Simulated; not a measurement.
# MgO: a scan of SCF settings

Aim: run MgO with the default SCF settings, then change one group of settings at a time and see what moves: the number of iterations, the state or the numbers. We look at MgO: its experimental structure (space group Fm-3m), with 2 atoms per cell. Source: COD entry 9006748, which need not be the ambient phase.

The COD cell was measured well above room temperature, so it is larger than a cold one.

Computed with an electronic-structure code (DFT PBE, PAW, plane waves, scalar-relativistic, unless a step's input says otherwise).

## Step 1: Starting point

It takes space group Fm-3m (No. 225, cubic). The conventional cell has a = 4.216 Å, b = 4.216 Å, c = 4.216 Å, α = 90.00°, β = 90.00°, γ = 90.00°. Around Mg (site symmetry m-3m) lie 6 O at 2.11 Å. Around O (site symmetry m-3m) lie 6 Mg at 2.11 Å.

Coordinates:

```
CELL_PARAMETERS angstrom
0.00000 2.10800 2.10800
2.10800 0.00000 2.10800
2.10800 2.10800 0.00000
ATOMIC_POSITIONS crystal
Mg 0.00000 0.00000 0.00000
O 0.50000 0.50000 0.50000
```

In tables a label like O2 counts atoms in the order of input.yaml; a structure file may count by element.

After the default run come: cutoff 600 eV; linear mixing, β 0.2, Kerker; linear mixing, β 0.5, no preconditioner; density-residual threshold 1e-3 eV; Gaussian smearing, width 2.0 eV; cutoff 180 eV; Broyden, β 0.1, history 3, no preconditioner; fixed occupations; direct minimisation.

The search for lower states is off throughout, and inputs that name a mixer don't switch to direct minimisation unless they say so. Spin polarisation is off.

## Step 2: Default SCF settings

input.yaml

```yaml
crystal:
  lattice:
    - [0.0, 2.108, 2.108]
    - [2.108, 0.0, 2.108]
    - [2.108, 2.108, 0.0]
  atoms:
    - { symbol: Mg, position: [0.0, 0.0, 0.0] }
    - { symbol: O, position: [0.5, 0.5, 0.5] }
hamiltonian:
  xc: pbe
  pseudopotentials: { kind: paw }
basis:
  ecutwfc: 420
kpoints:
  mp_grid: { grid: [9, 9, 9] }
scf:
  occupations: { method: gaussian, width: 0.1 }
  lower_state_search: "off"
output:
  forces: true
  stress: true
  write_density: true
  write_potential: true
  elf: true
  volumetric_format: npy
```

Launch:

```console
$ dft run input.yaml --threads 2 --pin off --max-ram 5120MiB --backend cpu --events-out ev --progress --plain --runs-dir out
```

Standard output, shortened:

```text
[...]
Pseudopotentials: kind: paw
Pseudopotential: Mg, paw, valence charge 10, recommended cutoff 420 eV (normal), Mg.paw
Pseudopotential: O, paw, valence charge 6, recommended cutoff 420 eV (normal), O.paw
Functional definition: PBE
[...]
Crystal: 2 atoms, lattice volume = 18.734 Å³
Basis set: ecut = 420 eV, 339 PW (Γ), exchange–correlation on 40×40×40 points (8 copies of the dense FFT grid, shifted against one another)
Bands: 12, of which v1, the nominal top of the filled ones, is band 8 counted from 1 (7 counted from 0)
Symmetry: 48 space group operations
Space group: Fm-3m (ITA 225), of the structure as read, at distance tolerance 2.7e-5 Å
k-points: 35 of 729
[...]
SCF iter   1: F=—  HF=-2494.132123 eV  |F-HF|=—  |Δ(HF+E_count)|=         —  Δρ=5.72e-4  dr2=7.44e-6  ethr=1.77e-3  ⟨swp⟩=5.0  Hψ=2367  notcnv=0
[...]
SCF iter   6: F=-2494.132504 eV  HF=-2494.132504 eV  |F-HF|=1.82e-9  |Δ(HF+E_count)|=   6.43e-9  Δρ=3.86e-6  dr2=1.37e-9  ethr=5.82e-11  ⟨swp⟩=5.3  Hψ=2148  notcnv=0
[...]
SCF converged after 6 iterations
Free energy (F): -2494.132504 eV
[...]
E sigma→0 (E₀):  -2494.132504 eV
Fermi energy:    10.459343 eV
[...]
--- Forces (eV/Å), atoms counted from 1 ---
  atom   1  Mg    -0.00000000     0.00000000     0.00000000
  atom   2  O      0.00000000    -0.00000000     0.00000000
[...]
--- Stress (GPa, compression-positive) ---
        4.213494       0.000000      -0.000000
        0.000000       4.213494       0.000000
        0.000000      -0.000000       4.213494
  P = ⅓ Tr σ = 4.2135 GPa (42.135 kbar)
--- Band table (eV; the first three rows and the last of 35) ---
  k-point 0: bands = ["-64.2062", "-30.9275", "-30.9275", "-30.9275", "-9.1377", "8.1003", "8.1003", "8.1003", "12.8161", "23.9056", "23.9056", "23.9056"]
[...]
```

Wall time 0.56 s (2 threads of Arm Neoverse V1, shared host); peak memory 0.25 GiB.

The reference: 6 iterations with the default settings (MSR1 mixing, preconditioner none); with a gap of 4.72 eV on the k-mesh.

The maps below are laid out on this run's own conventional cell (a, b, c = 4.216, 4.216, 4.216 Å).

Density in a lattice plane of the grid's cell (edges 4.22 and 4.22 Å, at 0.000 of the third edge), which holds Mg and O.

Ten even steps from ' ' (0.12 e/Å³) to '@' (31.42 e/Å³):
```
##++::              ....::....              ::++
::::                  ......                  ::
                                                
                                                
                                                
                                                
                                                
....                  ::::::                  ..
::....              ::++##++::              ....
::::..            ..==##@@##==..            ..::
::....              ::++##++::              ....
....                  ::::::                  ..
                                                
                                                
                                                
                                                
                                                
::::                  ......                  ::
##++::              ....::....              ::++
@@##==..            ..::::::..            ..==##
```
Columns run along the first of these edges and rows up along the second, over one cell in 24 and 20 even steps from the bottom left corner. Atoms in the plane (fractional): Mg at (0.00, 0.00), Mg at (0.50, 0.50), O at (0.00, 0.50), O at (0.50, 0.00).

ELF in the same plane.

Ten even steps from '0' (0.04) to '9' (0.82):
```
234310379986468997301343
444200379999899997300244
221000257999999975200012
000000135788888752100000
433321012333433321012333
888753100000000000125788
999975200012221000257999
899997300244444200379999
468997301343234310379986
247998401442124410489974
468997301343234310379986
899997300244444200379999
999975200012221000257999
888752100000000000135788
433321012333433321012333
000000125788888753100000
221000257999999975200012
444200379999899997300244
234310379986468997301343
124410489974247998401442
```
Columns run along the first of these edges and rows up along the second, over one cell in 24 and 20 even steps from the bottom left corner. Atoms in the plane (fractional): Mg at (0.00, 0.00), Mg at (0.50, 0.50), O at (0.00, 0.50), O at (0.50, 0.00).

Both are smooth fields of the valence electrons: close to the nuclei they are not physical.

Maxima of ELF outside the ion cores: 0.83 in the shell around O, 0.6 Å from O.

## Step 3: Cutoff 600 eV

input.yaml: that of step 2 with these lines changed.

```diff
@@ -12,3 +12,3 @@
 basis:
-  ecutwfc: 420
+  ecutwfc: 600
 kpoints:
@@ -21,5 +21 @@
   stress: true
-  write_density: true
-  write_potential: true
-  elf: true
-  volumetric_format: npy
```

Launch:

```console
$ dft run input.yaml --threads 2 --pin off --max-ram 5120MiB --backend cpu --events-out ev --progress --plain --runs-dir out
```

Standard output, shortened:

```text
[... 10 lines as in an earlier run ...]
Basis set: ecut = 600 eV, 609 PW (Γ), exchange–correlation on 48×48×48 points (8 copies of the dense FFT grid, shifted against one another)
[... 12 lines as in an earlier run ...]
SCF iter   1: F=—  HF=-2494.138310 eV  |F-HF|=—  |Δ(HF+E_count)|=         —  Δρ=9.50e-4  dr2=2.28e-5  ethr=1.77e-3  ⟨swp⟩=5.2  Hψ=2452  notcnv=0
[...]
SCF iter   6: F=-2494.138341 eV  HF=-2494.138341 eV  |F-HF|=3.33e-10  |Δ(HF+E_count)|=   1.68e-9  Δρ=1.72e-6  dr2=3.38e-10  ethr=2.68e-11  ⟨swp⟩=1.9  Hψ=1298  notcnv=0
[...]
SCF converged after 6 iterations
Free energy (F): -2494.138341 eV
[...]
E sigma→0 (E₀):  -2494.138341 eV
Fermi energy:    10.459254 eV
[...]
--- Forces (eV/Å), atoms counted from 1 ---
  atom   1  Mg    -0.00000000    -0.00000000    -0.00000000
  atom   2  O      0.00000000     0.00000000     0.00000000
[...]
--- Stress (GPa, compression-positive) ---
        4.244756      -0.000000       0.000000
        0.000000       4.244756      -0.000000
       -0.000000       0.000000       4.244756
  P = ⅓ Tr σ = 4.2448 GPa (42.448 kbar)
```

Wall time 0.52 s (2 threads of Arm Neoverse V1, shared host); peak memory 0.26 GiB.

6 iterations, as in the default run; free energy shifted by -2.9 meV/atom.

## Step 4: Linear mixing, β 0.2, Kerker

input.yaml: that of step 3 with these lines changed.

```diff
@@ -12,3 +12,3 @@
 basis:
-  ecutwfc: 600
+  ecutwfc: 420
 kpoints:
@@ -18,2 +18,5 @@
   lower_state_search: "off"
+  algorithm: density_mixing
+  max_iter: 70
+  mixing: { algorithm: anderson, ndim: 1, beta: 0.2, preconditioner: kerker }
 output:
```

Launch:

```console
$ dft run input.yaml --threads 2 --pin off --max-ram 5120MiB --backend cpu --events-out ev --progress --plain --runs-dir out
```

Standard output, shortened:

```text
[... 23 lines as in an earlier run ...]
SCF iter   1: F=—  HF=-2494.132123 eV  |F-HF|=—  |Δ(HF+E_count)|=         —  Δρ=5.72e-4  dr2=7.44e-6  ethr=1.77e-3  ⟨swp⟩=5.0  Hψ=2367  notcnv=0
[...]
SCF iter  16: F=-2494.132504 eV  HF=-2494.132504 eV  |F-HF|=2.85e-7  |Δ(HF+E_count)|=   1.50e-7  Δρ=3.19e-5  dr2=9.01e-8  ethr=6.25e-10  ⟨swp⟩=3.0  Hψ=1084  notcnv=0
[...]
SCF converged after 16 iterations
Stability not checked: this state was not tested for a lower state beside it, because the mixer in use, unlike msr1, does not test its closes by its own steps (another_mixer; see scf.mixing.algorithm and scf.lower_state_search)
Free energy (F): -2494.132504 eV
[...]
E sigma→0 (E₀):  -2494.132504 eV
Fermi energy:    10.459548 eV
[... 24 lines left out: energy terms, forces, stress ...]
```

Run time: 0.58 s. Hardware: 2 threads of Arm Neoverse V1, shared host; peak memory 0.24 GiB.

It takes 16 iterations (default 6). Against the default run: the same free energy.

## Step 5: Linear mixing, β 0.5, no preconditioner

input.yaml: that of step 4 with these lines changed.

```diff
@@ -20,3 +20,3 @@
   max_iter: 70
-  mixing: { algorithm: anderson, ndim: 1, beta: 0.2, preconditioner: kerker }
+  mixing: { algorithm: anderson, ndim: 1, beta: 0.5, preconditioner: none }
 output:
```

Launch:

```console
$ dft run input.yaml --threads 2 --pin off --max-ram 5120MiB --backend cpu --events-out ev --progress --plain --runs-dir out
```

Standard output, shortened:

```text
[... 23 lines as in an earlier run ...]
SCF iter   1: F=—  HF=-2494.132123 eV  |F-HF|=—  |Δ(HF+E_count)|=         —  Δρ=5.72e-4  dr2=7.44e-6  ethr=1.77e-3  ⟨swp⟩=5.0  Hψ=2367  notcnv=0
SCF iter   2: F=—  HF=-2494.132468 eV  |F-HF|=—  |Δ(HF+E_count)|=   3.45e-4  Δρ=4.00e-4  dr2=1.27e-5  ethr=4.65e-8  ⟨swp⟩=3.6  Hψ=1218  notcnv=0
SCF iter   3: F=—  HF=-2494.132494 eV  |F-HF|=—  |Δ(HF+E_count)|=   2.63e-5  Δρ=1.85e-4  dr2=2.08e-6  ethr=4.65e-8  ⟨swp⟩=2.0  Hψ=644  notcnv=0
SCF iter   4: F=—  HF=-2494.132502 eV  |F-HF|=—  |Δ(HF+E_count)|=   7.29e-6  Δρ=8.18e-5  dr2=4.59e-7  ethr=1.30e-8  ⟨swp⟩=2.2  Hψ=575  notcnv=0
SCF iter   5: F=-2494.132504 eV  HF=-2494.132503 eV  |F-HF|=6.16e-7  |Δ(HF+E_count)|=   1.91e-6  Δρ=4.41e-5  dr2=9.92e-8  ethr=6.25e-10  ⟨swp⟩=2.9  Hψ=1516  notcnv=0
SCF 1 converged in 5 iterations: F = -2494.132504 eV  dr2 = 9.92e-8
SCF converged after 5 iterations
[... 1 line as in an earlier run ...]
Free energy (F): -2494.132504 eV
Harris-Foulkes:  -2494.132503 eV  (|F-HF|=6.16e-7)
Internal energy: -2494.132504 eV  (E = F + TS)
E sigma→0 (E₀):  -2494.132504 eV
Fermi energy:    10.459194 eV
[... 24 lines left out: energy terms, forces, stress ...]
```

It took 0.42 s on 2 threads of Arm Neoverse V1, shared host; peak memory 0.24 GiB.

Compared with step 2: the same free energy; 5 iterations in place of 6.

## Step 6: Density-residual threshold 1e-3 eV

input.yaml: that of step 5 with these lines changed.

```diff
@@ -18,5 +18,3 @@
   lower_state_search: "off"
-  algorithm: density_mixing
-  max_iter: 70
-  mixing: { algorithm: anderson, ndim: 1, beta: 0.5, preconditioner: none }
+  convergence: { dr2_threshold: "1e-3 eV" }
 output:
```

Launch:

```console
$ dft run input.yaml --threads 2 --pin off --max-ram 5120MiB --backend cpu --events-out ev --progress --plain --runs-dir out
```

Standard output, shortened:

```text
Warning: scf.convergence.dr2_threshold = 1e-3 eV is looser than this run's default, which is 1e-7 eV or tighter. The error in the forces grows as the threshold's square root, so leave the key out unless less accurate forces are enough
Warning: output.stress: scf.convergence.dr2_threshold = 1e-3 eV is looser than the 2e-10 eV advised for a printed stress (1e-10 eV for each atom of the cell: 2). What an SCF threshold leaves in a stress goes as its square root, and in the free energy as the threshold itself, and one [...]
[... 23 lines as in an earlier run ...]
SCF iter   1: F=—  HF=-2494.132122 eV  |F-HF|=—  |Δ(HF+E_count)|=         —  Δρ=5.72e-4  dr2=7.43e-6  ethr=1.77e-3  ⟨swp⟩=5.0  Hψ=2367  notcnv=0
[...]
SCF iter   6: F=-2494.132504 eV  HF=-2494.132504 eV  |F-HF|=1.89e-9  |Δ(HF+E_count)|=   6.11e-9  Δρ=3.96e-6  dr2=1.46e-9  ethr=5.79e-11  ⟨swp⟩=1.0  Hψ=1199  notcnv=0
[...]
SCF converged after 6 iterations
Free energy (F): -2494.132504 eV
[...]
E sigma→0 (E₀):  -2494.132504 eV
Fermi energy:    10.459343 eV
[...]
--- Forces (eV/Å), atoms counted from 1 ---
  atom   1  Mg    -0.00000000     0.00000000     0.00000000
  atom   2  O      0.00000000     0.00000000     0.00000000
[...]
--- Stress (GPa, compression-positive) ---
        4.213637      -0.000000      -0.000000
        0.000000       4.213637      -0.000000
       -0.000000      -0.000000       4.213637
  P = ⅓ Tr σ = 4.2136 GPa (42.136 kbar)
```

It took 0.45 s on 2 threads of Arm Neoverse V1, shared host; peak memory 0.25 GiB.

The count stays at 6. Against the default run: the same free energy, the program's other tests kept it going past the loose threshold.

This setting is poor on purpose, so its numbers aren't to be taken as properties of the material.

[end of part 1 of 2]
